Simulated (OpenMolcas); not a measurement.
# Tc²⁺ among point charges: CASSCF levels and susceptibility

Aim: the splitting of the states of Tc²⁺ in the field of 6 point charges, its lowest levels with spin-orbit coupling and its magnetic susceptibility.

The numbers are computed with OpenMolcas 26.06 (state-averaged CASSCF, spin-orbit coupling by RASSI with atomic mean-field integrals), except any that are marked as measured or tabulated.

1 further run of the same task is left out (it didn't finish).

## 1. Starting point

* Species: Tc²⁺ (technetium, Z = 43, 41 electrons)
* Basis: ANO-RCC-VTZP [7s6p4d2f1g], 68 functions
* Scalar Hamiltonian: DKH2, point nucleus
* Inactive shells: 1s 2s 2p 3s 3p 3d 4s 4p
* Active space: 5 electrons in 5 orbitals (4d)
* Some configurations of this space: 4d5
* Orbitals: optimised for each spin and parity, averaged over all roots

The outer shells:

4d5
```
4d [↑ ][↑ ][↑ ][↑ ][↑ ]
```

The ion sits among 6 point charges of -1.7 e arranged as an octahedron (Oh), 1.91 Å from the ion. The active orbitals were held to one l.

The work runs as a chain of OpenMolcas steps in one folder; each step below is one input file. Labels, J, g values, rates, χT and fits are worked out afterwards by a script from the matrices that RASSI stores. The input lists half of the charges; inversion (Group=XYZ) makes the rest.

## 2. GATEWAY and SEWARD: basis and integrals

The input, a.inp:

```
&GATEWAY
Coord
1

Tc 0.0 0.0 0.0
Basis=ANO-RCC-VTZP
Group=XYZ
NoMove
AngMom=0.0 0.0 0.0
AMFI
XField
3 Angstrom 0
1.910000 0.000000 0.000000 -1.700000
0.000000 1.910000 0.000000 -1.700000
0.000000 0.000000 1.910000 -1.700000
&SEWARD
```

Started as:

```bash
> OMP_NUM_THREADS=1 MOLCAS_MEM=1689 MOLCAS_PROJECT=a pymolcas a.inp > a.log
```

What it wrote:

```text
Basis set label: TC.ANO-RCC...7S6P4D2F1G.

      Electronic valence basis set:
      ------------------
      Associated Effective Charge  43.000000 au
      Associated Actual Charge     43.000000 au
      Nuclear Model: Point charge

      Shell  nPrim  nBasis  Cartesian Spherical Contaminant
         s      21       7        X
         p      18       6        X
         d      13       4                 X
         f       6       2                 X
         g       4       1                 X
                  Relativistic Douglas-Kroll-Hess integrals:
                    - DKH order of Hamiltonian: 2
                    - DKH order of Properties : 0
                  Atomic mean-field integrals
```

## 3. CASSCF: sextets of even parity, 1 root

The input, a.inp:

```
&RASSCF
FileOrb=start.orb
Symmetry=1
Spin=6
nActEl=5 0 0
Inactive=9 9
Ras2=5 0
CIRoot=1 1 1
SDav=1
CIMx=300
Iter=120 100
PrWF=0.3
OrbListing=Nothing
MaxOrb=0
SupSym
1
20 4 5 6 7 8 10 11 12 13 14 18 19 20 21 22 23 24 25 26 27
0
>>> COPY $Project.JobIph JOB001
```

Started as:

```bash
> OMP_NUM_THREADS=1 MOLCAS_MEM=1689 MOLCAS_PROJECT=a pymolcas a.inp > a.log
```

start.orb holds the contracted functions of the basis, ordered by shell, or the orbitals of the step before.

What it wrote, cut to the lines that bear on the results:

```text
[...]
      Number of active orbitals                  5
[...]
      Spin quantum number                      2.5
[...]
      Active orbitals                            5   0
[...]
      Number of CSFs                             1
      Number of root(s) required                 1
[...]
      Convergence after 10 iterations
[...]
      Natural orbitals and occupation numbers for root  1
      sym 1:   1.000000   1.000000   1.000000   1.000000   1.000000
::    RASSCF root number  1 Total energy:  -4287.48275645
```

## 4. CASSCF: quartets of even parity, 24 roots

The input, a.inp:

```
&RASSCF
FileOrb=start.orb
Symmetry=1
Spin=4
nActEl=5 0 0
Inactive=9 9
Ras2=5 0
CIRoot=24 24 1
SDav=24
CIMx=300
Iter=120 100
PrWF=0.3
OrbListing=Nothing
MaxOrb=0
SupSym
1
20 4 5 6 7 8 10 11 12 13 14 18 19 20 21 22 23 24 25 26 27
0
>>> COPY $Project.JobIph JOB002
```

What it wrote, cut to the lines that bear on the results:

```text
[...]
      Number of active orbitals                  5
[...]
      Spin quantum number                      1.5
[...]
      Active orbitals                            5   0
[...]
      Number of CSFs                            24
      Number of root(s) required                24
[...]
      Convergence after 13 iterations
[...]
      Natural orbitals and occupation numbers for root  1
      sym 1:   1.975105   1.001382   1.002733   0.995920   0.024861
      Natural orbitals and occupation numbers for root  2
      sym 1:   1.008192   1.233702   0.249547   1.742752   0.765806
      Natural orbitals and occupation numbers for root  3
      sym 1:   1.008055   1.741443   0.250919   1.235151   0.764433
::    RASSCF root number  1 Total energy:  -4287.44518172
::    RASSCF root number  2 Total energy:  -4287.44518172
::    RASSCF root number  3 Total energy:  -4287.44518172
[...]
::    RASSCF root number 21 Total energy:  -4287.28083582
::    RASSCF root number 22 Total energy:  -4287.25426656
::    RASSCF root number 23 Total energy:  -4287.25426656
::    RASSCF root number 24 Total energy:  -4287.25426656
```

## 5. CASSCF: doublets of even parity, 75 roots

The input, a.inp:

```
&RASSCF
FileOrb=start.orb
Symmetry=1
Spin=2
nActEl=5 0 0
Inactive=9 9
Ras2=5 0
CIRoot=75 75 1
SDav=75
CIMx=300
Iter=120 100
PrWF=0.3
OrbListing=Nothing
MaxOrb=0
SupSym
1
20 4 5 6 7 8 10 11 12 13 14 18 19 20 21 22 23 24 25 26 27
0
>>> COPY $Project.JobIph JOB003
```

What it wrote, cut to the lines that bear on the results:

```text
[...]
      Number of active orbitals                  5
[...]
      Spin quantum number                      0.5
[...]
      Active orbitals                            5   0
[...]
      Number of CSFs                            75
      Number of root(s) required                75
[...]
      Convergence after 10 iterations
[...]
      Natural orbitals and occupation numbers for root  1
      sym 1:   1.957929   0.023761   1.951068   0.048114   1.019129
      Natural orbitals and occupation numbers for root  2
      sym 1:   1.014146   1.961692   1.955816   0.024708   0.043639
      Natural orbitals and occupation numbers for root  3
      sym 1:   1.940372   1.937451   1.037186   0.018725   0.066266
::    RASSCF root number  1 Total energy:  -4287.43560983
::    RASSCF root number  2 Total energy:  -4287.43560983
::    RASSCF root number  3 Total energy:  -4287.43560983
[...]
::    RASSCF root number 27 Total energy:  -4287.32152772
::    RASSCF root number 28 Total energy:  -4287.31997432
::    RASSCF root number 29 Total energy:  -4287.31997432
::    RASSCF root number 30 Total energy:  -4287.31997431
```

## 6. State interaction with spin-orbit coupling

The input, a.inp:

```
&RASSI
NrOfJobIphs=3 1 24 75
1
1 2 3 4 5 6 7 8 9 10 11 12 13 14 15 16 17 18 19 20 21 22 23 24
1 2 3 4 5 6 7 8 9 10 11 12 13 14 15 16 17 18 19 20 21 22 23 24 25 26 27
28 29 30 31 32 33 34 35 36 37 38 39 40 41 42 43 44 45 46 47 48 49 50 51
52 53 54 55 56 57 58 59 60 61 62 63 64 65 66 67 68 69 70 71 72 73 74 75
IphNames
JOB001
JOB002
JOB003
EJob
SpinOrbit
DIPRint=1.0
SOCoupling=1000.0
Subsets=2
Property=9
'ANGMOM' 1 'ANGMOM' 2 'ANGMOM' 3 'MLTPL  1' 1 'MLTPL  1' 2 'MLTPL  1' 3
'AMFI' 1 'AMFI' 2 'AMFI' 3
SOProperty=3
'ANGMOM' 1 'ANGMOM' 2 'ANGMOM' 3
```

What it wrote, cut to the lines that bear on the results:

```text
SPIN-FREE ENERGIES:
  (Shifted by EMIN (a.u.) =      -4287.4827564527)
 SF State       Relative EMIN(au)   Rel lowest level(eV)    D:o, cm**(-1)      L_eff
     1             0.0000000000        0.0000000000              0.0000         0.0
     2             0.0375747316        1.0224605346           8246.7004         2.9
     3             0.0375747316        1.0224605346           8246.7004         2.9
     4             0.0375747316        1.0224605346           8246.7004         2.9
    26             0.0471466230        1.2829249673          10347.4877         4.2
    27             0.0471466230        1.2829249673          10347.4877         4.2
    28             0.0471466261        1.2829250528          10347.4884         4.2
     5             0.0601547255        1.6368934713          13202.4362         3.2
     6             0.0601547255        1.6368934713          13202.4362         3.2
     7             0.0601547255        1.6368934713          13202.4362         3.2
[...]
Eigenvalues of complex Hamiltonian:
   -----------------------------------
  (Shifted by EMIN (a.u.) =      -4287.4827564527)
 SO State       Relative EMIN(au)   Rel lowest level(eV)    D:o, cm**(-1)     J-value
     1            -0.0010240395        0.0000000000              0.0000         2.0
     2            -0.0010240395        0.0000000000              0.0000         2.0
     3            -0.0010123359        0.0003184709              2.5686         1.5
     4            -0.0010123359        0.0003184709              2.5686         2.4
     5            -0.0010123359        0.0003184709              2.5686         2.4
     6            -0.0010123359        0.0003184709              2.5686         1.5
     7             0.0330485562        0.9271625621           7478.0704         3.0
     8             0.0330485562        0.9271625621           7478.0704         3.0
     9             0.0359917902        1.0072520389           8124.0356         2.8
    10             0.0359917902        1.0072520389           8124.0356         2.8
    11             0.0359917904        1.0072520462           8124.0356         2.9
[...]
```

These steps took 28 s in all on 1 thread of Intel Xeon Platinum 8488C (Sapphire Rapids), shared host.

Spin-free states, with their symmetry labels:

```tsv
state	degeneracy	E (cm-1)	free-ion L (%)
6A1	1	0	S (100)
4T1	3	8247	G (56)
2T2	3	10347	I (29)
4T2	3	13202	G (47)
2A2	1	17152	I (50)
2T1	3	18809	I (56)
2T2	3	19112	I (47)
4E	2	20082	G (89)
2E	2	20161	H (35)
4A1	1	20959	G (100)
4T2	3	21305	D (56)
2T1	3	24924	F (39)
4E	2	27626	D (89)
2E	2	27993	I (53)
2A1	1	28460	I (58)
2T2	3	28690	G (43)
4T1	3	28900	F (69)
2A1	1	31589	G (54)
2T2	3	31737	I (41)
2E	2	35386	G (74)
2T2	3	35727	F (41)
2T1	3	36677	H (73)
2A2	1	38781	F (76)
2T1	3	38828	G (43)
```

With spin-orbit coupling:

```json
{"E (cm-1)": "0.0", "Degeneracy": "2", "Label": "Γ7", "2S+1": "6", "g": "3.32 3.32 3.32"}
{"E (cm-1)": "2.6", "Degeneracy": "4", "Label": "Γ8", "2S+1": "6", "g": ""}
{"E (cm-1)": "7478", "Degeneracy": "2", "Label": "Γ7", "2S+1": "4", "g": "2.39 2.39 2.39"}
{"E (cm-1)": "8124", "Degeneracy": "4", "Label": "Γ8", "2S+1": "4", "g": ""}
{"E (cm-1)": "8401", "Degeneracy": "4", "Label": "Γ8", "2S+1": "4", "g": ""}
{"E (cm-1)": "8563", "Degeneracy": "2", "Label": "Γ6", "2S+1": "4", "g": "2.91 2.91 2.91"}
{"E (cm-1)": "10386", "Degeneracy": "2", "Label": "Γ7", "2S+1": "2", "g": "2.07 2.07 2.07"}
{"E (cm-1)": "10948", "Degeneracy": "4", "Label": "Γ8", "2S+1": "2", "g": ""}
{"E (cm-1)": "13283", "Degeneracy": "2", "Label": "Γ7", "2S+1": "4", "g": "2.10 2.10 2.10"}
{"E (cm-1)": "13343", "Degeneracy": "2", "Label": "Γ6", "2S+1": "4", "g": "2.88 2.88 2.88"}
{"E (cm-1)": "13363", "Degeneracy": "4", "Label": "Γ8", "2S+1": "4", "g": ""}
{"E (cm-1)": "13486", "Degeneracy": "4", "Label": "Γ8", "2S+1": "4", "g": ""}
{"E (cm-1)": "17269", "Degeneracy": "2", "Label": "Γ7", "2S+1": "2", "g": "2.77 2.77 2.77"}
{"E (cm-1)": "18206", "Degeneracy": "4", "Label": "Γ8", "2S+1": "2", "g": ""}
{"E (cm-1)": "18668", "Degeneracy": "2", "Label": "Γ7", "2S+1": "2", "g": "2.38 2.38 2.38"}
{"E (cm-1)": "19111", "Degeneracy": "2", "Label": "Γ6", "2S+1": "2", "g": "0.12 0.12 0.12"}
{"E (cm-1)": "19164", "Degeneracy": "4", "Label": "Γ8", "2S+1": "2", "g": ""}
{"E (cm-1)": "20132", "Degeneracy": "4", "Label": "Γ8", "2S+1": "2", "g": ""}
{"E (cm-1)": "20515", "Degeneracy": "2", "Label": "Γ6", "2S+1": "4", "g": "1.73 1.73 1.73"}
{"E (cm-1)": "20658", "Degeneracy": "4", "Label": "Γ8", "2S+1": "4", "g": ""}
{"E (cm-1)": "20891", "Degeneracy": "2", "Label": "Γ7", "2S+1": "4", "g": "2.02 2.02 2.02"}
{"E (cm-1)": "21131", "Degeneracy": "2", "Label": "Γ6", "2S+1": "4", "g": "2.31 2.31 2.31"}
{"E (cm-1)": "21291", "Degeneracy": "4", "Label": "Γ8", "2S+1": "4", "g": ""}
{"E (cm-1)": "21406", "Degeneracy": "4", "Label": "Γ8", "2S+1": "4", "g": ""}
```

The table of states holds 24 of 43 computed; the rest, higher up, is left out. Principal g values are given for doublets only; a zero marks a field direction without first-order Zeeman splitting.

Powder χT (cm³ K/mol): 3.72 at 2 K, 4.23 at 5 K, 4.31 at 10 K, 4.33 at 20 K, 4.34 at 50 K, 4.34 at 100 K, 4.34 at 150 K, 4.34 at 200 K, 4.34 at 250 K, 4.34 at 300 K.

## 7. Results

| quantity | value |
| --- | --- |
| method | CASSCF |
| spin-free ground state | 6A1, 1-fold in its orbital part |
| lowest level | 2-fold Γ7, g = 3.32, 3.32, 3.32 |
| next level | 2.6 cm⁻¹ |
| χT at 300 K | 4.34 cm³ K/mol |
| effective moment at 300 K | 5.89 μB |

The spin-free ground state (6A1) comes to 100 % from free-ion S terms and keeps the highest spin of the shell. χT at 300 K is 4.34, against 4.39 cm³ K/mol for the spin alone, as a half-filled shell (L = 0) has no orbital moment. An active space of the d shell alone favours high spin; real ions in strong fields can be low spin. The field of point charges can differ much from that of real complexes. With metal d orbitals alone active, the gaps between spin states are rough; where two lie within a few thousand cm-1, their order is open. Point charges carry no covalency, so the field is a model and not that of real ligands.
